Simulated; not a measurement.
**AlSiGe (doublet): inputs that go wrong**

2 inputs are run for AlSiGe (doublet) as typed; the log has to tell whether the result can be used and what must change.

Method: the settings change from run to run; program: unnamed code, Gaussian basis.

37 further runs of the same task are left out: 20 that didn't finish, 17 set aside as unsound or not needed. Runs told in other sessions of the task aren't counted.

## 1. What is computed

The geometry is a PBE0/def2-TZVP stationary point (not a proven minimum). No spin-orbit coupling is included. The filled d shell of Ge may be among the frozen orbitals whatever the setting's name suggests.

3 atoms, charge 0, spin multiplicity 2.

Atoms are counted from 1 here; the program's logs count them from 0.

Bond lengths: Ge1–Al2 2.409 Å, Al2–Si3 2.349 Å. Angles: Ge1–Al2–Si3 180.0°.

## 2. Attempt 1

The input, in.yaml:

```yaml
crystal:
  periodic: [false, false, false]
  atoms:
    - {symbol: Ge, position_ang: [0.000000, 0.000000, 2.389300]}
    - {symbol: Al, position_ang: [0.000000, 0.000000, -0.020100]}
    - {symbol: Si, position_ang: [0.000000, 0.000000, -2.369200]}
basis:
  gaussian: {orbitals: def2-SVP}
magnetization: {spin_polarized: false, initial_magnetization: 1}
hamiltonian: {xc: hf, pseudopotentials: {relativity: none}}
scf: {max_iter: 3}
output: {orbitals: {seedname: orbitals}}
```

Started as:

```
$ dft run in.yaml --threads 1 --pin off --events-out ev --progress --plain --max-ram 2393MiB
```

Output:

```text
Error: invalid value for `basis.gaussian`: such a run doesn't read scf.max_iter; remove what it names
```

Wall time 0.03 s (1 thread of Arm Neoverse V1, shared host).

What is wrong: The run was refused. The input holds a key that the program doesn't read here. Cure: remove it or spell it as the reference does.

## 3. Attempt 2

The input, in.yaml:

```yaml
crystal:
  periodic: [false, false, false]
  atoms:
    - {symbol: Ge, position_ang: [0.000000, 0.000000, 1.264418]}
    - {symbol: Al, position_ang: [0.000000, 0.000000, -0.010637]}
    - {symbol: Si, position_ang: [0.000000, 0.000000, -1.253781]}
basis:
  gaussian: {orbitals: cc-pVDZ}
magnetization: {spin_polarized: false, initial_magnetization: 1}
correlation: {method: ccsdt, electrons: outside_noble_gas}
accuracy: high
```

Launched as before.

Output, cut to the lines that bear on the results:

```text
Functional definition: HF
  name "HF"
  cite "Fock, Z. Phys. 61, 126 (1930) doi:10.1007/BF01340294"
  parent pbe
[...]
1203 factors; integrals over basis functions are off by at most 4.6e-9 eV
[...]
mean field -70858.63902338 eV, -2604.0069543986 hartree, gradient 3.6e-8 eV, S^2 0.750000; 15 other end points of the search recorded, 0 dependent functions left out
[...]
determinant -70858.63902338 eV, -2604.0069543986 hartree, with singles and doubles -70865.45135012 eV, -2604.2573027889 hartree
determinant -70857.95936583 eV, -2603.9819774444 hartree, with singles and doubles -70864.21528935 eV, -2604.2118783933 hartree
determinant -70857.17940436 eV, -2603.9533143892 hartree, with singles and doubles -70862.98457278 eV, -2604.1666503937 hartree
determinant -70856.22804205 eV, -2603.9183524692 hartree, with singles and doubles -70863.06943446 eV, -2604.1697690028 hartree
unrestricted determinant -70859.49520297 eV, -2604.0384184184 hartree, S^2 1.8641
24 core orbitals not correlated: weight in the atoms' cores, before any rotation towards them, 0.999 or more for the frozen orbitals, at most 0.000 for the correlated occupied ones
reference -70858.63902338 eV, -2604.0069543986 hartree; 6, 5 occupied and 33, 34 virtual orbitals, 1203 factors
second order -6.30874426 eV of doubles, -0.09039211 eV of singles
cycle   1  -6.43840185 eV  change   -3.6e-2 eV  update   1.4e-1
[...]
cycle  33  -7.29397046 eV  change  -9.7e-10 eV  update   1.3e-9
Total energy: -70865.93299384 eV, -2604.2750028689 hartree
```

Run time: 64 s. Hardware: 1 thread of Arm Neoverse V1, shared host; peak memory 0.32 GiB.

What is wrong: The run converged, which proves nothing about the input. The coordinates are scaled by the bohr-ångström factor. The shortest distance is 1.24 Å, against 2.35 Å in the geometry of step 1. Its energy belongs to another geometry. To mend it, restore the coordinates in ångström.

## 4. How the runs ended

```
attempt                  level      ended                                                     cause    time
      1     HF (ROHF)/def2-SVP    refused  the input holds a key that the program doesn't read here  0.03 s
      2  CCSDT on ROHF/cc-pVDZ  converged    the coordinates are scaled by the bohr-ångström factor    64 s
```

1 refused, 1 converged. The input that converges on a wrong geometry or spin is the dangerous one: no error points at it, so geometry and ⟨S²⟩ have to be checked.
